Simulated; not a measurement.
**CuN (triplet): correlated methods under varied settings**

Aim: run CuN (triplet) at one geometry under a spread of methods and options, and see what each costs and gives.

Computed with an electronic-structure code, Gaussian basis. Level: the settings change from run to run.

9 further runs of the same task are left out: 3 that didn't finish, 6 set aside as unsound or not needed.

## Step 1: The geometry

The geometry is a PBE0/def2-TZVP stationary point (not a proven minimum) of the parent state, kept for this charge and spin.

2 atoms, charge 0, spin multiplicity 3.

Atoms are counted from 1 here; the program's logs count them from 0.

Bond lengths: Cu1–N2 1.739 Å.

## Step 2: HF/STO-3G

in.yaml

```yaml
crystal:
  periodic: [false, false, false]
  atoms:
    - {symbol: Cu, position_ang: [0.000000, 0.000000, 0.000000]}
    - {symbol: N, position_ang: [0.000000, 0.000000, 1.738600]}
basis:
  gaussian: {orbitals: STO-3G}
magnetization: {spin_polarized: true, initial_magnetization: 2}
hamiltonian: {xc: hf}
accuracy: high
output: {orbitals: {seedname: orbitals}}
```

On the command line:

```
> dft run in.yaml --threads 1 --pin off --events-out ev --progress --plain --max-ram 2393MiB
```

Standard output, cut to the lines that bear on the results:

```text
Functional definition: HF
  name "HF"
  cite "Fock, Z. Phys. 61, 126 (1930) doi:10.1007/BF01340294"
  parent pbe
[...]
302 factors; integrals over basis functions are off by at most 3.2e-9 eV
[...]
mean field -45557.35982898 eV, -1674.2020938276 hartree, gradient 5.9e-8 eV, S^2 4.132471; 23 other end points of the search recorded, 0 dependent functions left out
reference -45557.35982898 eV, -1674.2020938276 hartree; 19, 17 occupied and 4, 6 virtual orbitals, 302 factors
Total energy: -45557.35982898 eV, -1674.2020938276 hartree
```

Run time: 3.9 s. Hardware: 1 thread of Arm Neoverse V1, shared host.

From the report: ⟨S²⟩ of the determinant 4.132 (pure triplet: 2.00). The determinant is far from a pure spin state, so its energy mixes those of several spin states (harmless only where they are near-degenerate, as at dissociation).

## Step 3: BCCD(T) on ROHF/def2-SVP

in.yaml

```yaml
crystal:
  periodic: [false, false, false]
  atoms:
    - {symbol: Cu, position_ang: [0.000000, 0.000000, 0.000000]}
    - {symbol: N, position_ang: [0.000000, 0.000000, 1.738600]}
basis:
  gaussian: {orbitals: def2-SVP}
magnetization: {spin_polarized: false, initial_magnetization: 2}
hamiltonian: {pseudopotentials: {relativity: scalar}}
correlation: {method: bccd_t, electrons: valence}
accuracy: high
scf: {lower_state_search: off}
```

Same command.

Standard output, cut to the lines that bear on the results:

```text
Functional definition: HF
  name "HF"
  cite "Fock, Z. Phys. 61, 126 (1930) doi:10.1007/BF01340294"
  parent pbe
[...]
913 factors; integrals over basis functions are off by at most 4.2e-9 eV
[...]
mean field -46381.29819904 eV, -1704.4812704416 hartree, gradient 4.8e-8 eV, S^2 2.000000; 0 other end points of the search recorded, 0 dependent functions left out
6 core orbitals not correlated: weight in the atoms' cores, before any rotation towards them, 1.000 or more for the frozen orbitals, at most 0.000 for the correlated occupied ones
reference -46381.29819904 eV, -1704.4812704416 hartree; 13, 11 occupied and 26, 28 virtual orbitals, 913 factors
second order -13.34365988 eV of doubles, -0.10499392 eV of singles
cycle   1  -11.26842956 eV  change     2.2e0 eV  update   1.9e-1
[...]
cycle  39  -12.65916611 eV  change   1.9e-10 eV  update  9.6e-10
perturbative correction -0.95000917 eV, -0.0349121930 hartree
Total energy: -46394.90737432 eV, -1704.9813984085 hartree
Relativity: scalar
Checks for a lower state left out: stability, starts, cluster_reference, orbital_swaps, neighbouring_geometries, increment
```

It took 8.5 s on 1 thread of Arm Neoverse V1, shared host.

From the report: correlation -13.6092 eV; largest double amplitude 0.06.

## Step 4: BCCD on ROHF/def2-SVP

in.yaml

```yaml
crystal:
  periodic: [false, false, false]
  atoms:
    - {symbol: Cu, position_ang: [0.000000, 0.000000, 0.000000]}
    - {symbol: N, position_ang: [0.000000, 0.000000, 1.738600]}
basis:
  gaussian: {orbitals: def2-SVP}
magnetization: {spin_polarized: false, initial_magnetization: 2}
correlation: {method: bccd, electrons: valence}
scf: {lower_state_search: full}
```

Launched as before.

Standard output, cut to the lines that bear on the results:

```text
Functional definition: HF
  name "HF"
  cite "Fock, Z. Phys. 61, 126 (1930) doi:10.1007/BF01340294"
  parent pbe
[...]
486 factors; integrals over basis functions are off by at most 9.2e-4 eV
[...]
mean field -46068.52596083 eV, -1692.9871026922 hartree, gradient 2.9e-6 eV, S^2 2.000000; 24 other end points of the search recorded, 0 dependent functions left out
[...]
determinant -46068.52596083 eV, -1692.9871026922 hartree, with singles and doubles -46081.38121102 eV, -1693.4595244230 hartree
determinant -46067.46026963 eV, -1692.9479392629 hartree, with singles and doubles -46079.98173143 eV, -1693.4080944967 hartree
determinant -46065.46433759 eV, -1692.8745901134 hartree, with singles and doubles -46077.33348740 eV, -1693.3107733235 hartree
determinant -46065.30180489 eV, -1692.8686171469 hartree, with singles and doubles -46077.49209977 eV, -1693.3166022208 hartree
[...]
determinant -46065.18239663 eV, -1692.8642289739 hartree, with singles and doubles -46077.68998992 eV, -1693.3238745494 hartree
determinant -46064.68395981 eV, -1692.8459117588 hartree, with singles and doubles -46076.06084835 eV, -1693.2640047011 hartree
determinant -46064.62532343 eV, -1692.8437569114 hartree, with singles and doubles -46075.88608109 eV, -1693.2575821226 hartree
6 core orbitals not correlated: weight in the atoms' cores, before any rotation towards them, 1.000 or more for the frozen orbitals, at most 0.000 for the correlated occupied ones
reference -46068.52596083 eV, -1692.9871026922 hartree; 13, 11 occupied and 26, 28 virtual orbitals, 486 factors
second order -13.35951757 eV of doubles, -0.10408907 eV of singles
cycle   1  -12.55408258 eV  change    3.0e-1 eV  update   6.0e-2
[...]
cycle  17  -12.66333245 eV  change    9.6e-6 eV  update   2.3e-5
WARN: the results are in doubt because among natural orbitals full CI differs from the method by -0.236 eV
Total energy: -46081.18929328 eV, -1693.4524715761 hartree
In doubt: among natural orbitals full CI differs from the method by -0.236 eV
```

It took 20 s on 1 thread of Arm Neoverse V1, shared host.

From the report: correlation -12.6633 eV; largest double amplitude 0.06. The program marks this result as in doubt; its last lines say why.

## Step 5: CISD/def2-SVP

Changes to in.yaml since step 4:

```diff
@@ -8,3 +8,4 @@
 magnetization: {spin_polarized: false, initial_magnetization: 2}
-correlation: {method: bccd, electrons: valence}
-scf: {lower_state_search: full}
+correlation: {active_space: {ras: {orbitals: [7, 2, 26], electrons: 16, max_holes: 2, max_particles: 2}, fixed_orbitals: true}}
+scf: {lower_state_search: off}
+output: {forces: true}
```

Launched as before.

Standard output, cut to the lines that bear on the results:

```text
Functional definition: HF
  name "HF"
  cite "Fock, Z. Phys. 61, 126 (1930) doi:10.1007/BF01340294"
  parent pbe
[...]
486 factors; integrals over basis functions are off by at most 9.2e-4 eV
[...]
mean field -46068.52596083 eV, -1692.9871026922 hartree, gradient 2.9e-6 eV, S^2 2.000000; 0 other end points of the search recorded, 0 dependent functions left out
reference -46068.52596083 eV, -1692.9871026922 hartree; 19, 17 occupied and 26, 28 virtual orbitals, 486 factors
state -46078.53178414 eV, -1693.3548099166 hartree
[...]
Total energy: -46078.53178414 eV, -1693.3548099166 hartree
Atom 0 at     0.000000     0.000000     0.000000 Å, force     0.000000    -0.000000    -2.538968 eV/Å
Atom 1 at     0.000000     0.000000     1.738600 Å, force    -0.000000     0.000000     2.538968 eV/Å
Dipole moment:    -0.000000     0.000000    -0.985431 e Å
Checks for a lower state left out: starts, cluster_reference, orbital_swaps, neighbouring_geometries, increment
```

It took 29 s on 1 thread of Arm Neoverse V1, shared host.

From the report: 71,536 determinants.

## Step 6: NEVPT2(2,7)/def2-SVP

in.yaml

```yaml
crystal:
  periodic: [false, false, false]
  atoms:
    - {symbol: Cu, position_ang: [0.000000, 0.000000, 0.000000]}
    - {symbol: N, position_ang: [0.000000, 0.000000, 1.738600]}
basis:
  gaussian: {orbitals: def2-SVP}
magnetization: {spin_polarized: false, initial_magnetization: 2}
correlation: {method: sc_nevpt2, electrons: outside_noble_gas, active_space: {window: {electrons: 2, orbitals: 7}}}
accuracy: high
```

Launched as before.

Standard output, cut to the lines that bear on the results:

```text
Functional definition: HF
  name "HF"
  cite "Fock, Z. Phys. 61, 126 (1930) doi:10.1007/BF01340294"
  parent pbe
[...]
913 factors; integrals over basis functions are off by at most 4.2e-9 eV
[...]
mean field -46068.52629229 eV, -1692.9871148729 hartree, gradient 5.1e-8 eV, S^2 2.000000; 13 other end points of the search recorded, 0 dependent functions left out
reference -46068.52629229 eV, -1692.9871148729 hartree; 19, 17 occupied and 26, 28 virtual orbitals, 913 factors
state -46068.72912692 eV, -1692.9945689080 hartree
state -46068.72912692 eV, -1692.9945689080 hartree; corrected -46079.90031506 eV, -1693.4051025003 hartree
state -46065.47884353 eV, -1692.8751231969 hartree
state -46065.47884353 eV, -1692.8751231969 hartree; corrected -46074.43884299 eV, -1693.2043971036 hartree
state -46068.72912692 eV, -1692.9945689080 hartree; corrected -46079.90031506 eV, -1693.4051025003 hartree
WARN: 1 active orbitals are nearly empty or full. The corrections depend on them more than the energy does, and are more stable in an active space without them
Total energy: -46079.90031506 eV, -1693.4051025003 hartree
```

It took 42 s on 1 thread of Arm Neoverse V1, shared host.

From the report: 12 determinants; active occupations 1.00, 1.00, 0.00, 0.00, 0.00, 0.00, 0.00. 

## Step 7: The runs in one table

 † marks a result that the program doubts.

| level | correlated | functions | energy (eV) | time |
| --- | --- | --- | --- | --- |
| HF/STO-3G |  | 23 | -45557.3598 | 3.9 s |
| BCCD(T) on ROHF/def2-SVP (relativity set) | valence | 45 | -46394.9074 | 8.5 s |
| BCCD on ROHF/def2-SVP † | valence | 45 | -46081.1893 | 20 s |
| CISD/def2-SVP | outside noble gas | 45 | -46078.5318 | 29 s |
| NEVPT2(2,7)/def2-SVP † | outside noble gas | 45 | -46079.9003 | 42 s |

## Step 8: Summary of results

| quantity | value |
| --- | --- |
| runs | 5 |
| quickest | HF/STO-3G, 3.9 s |
| slowest | NEVPT2(2,7)/def2-SVP †, 42 s |

Total energies in different bases, with other cores or another treatment of relativity can't be set against each other. NEVPT2(2,7)/def2-SVP † took 11 times as long as HF/STO-3G; the jobs differ in more than the method.
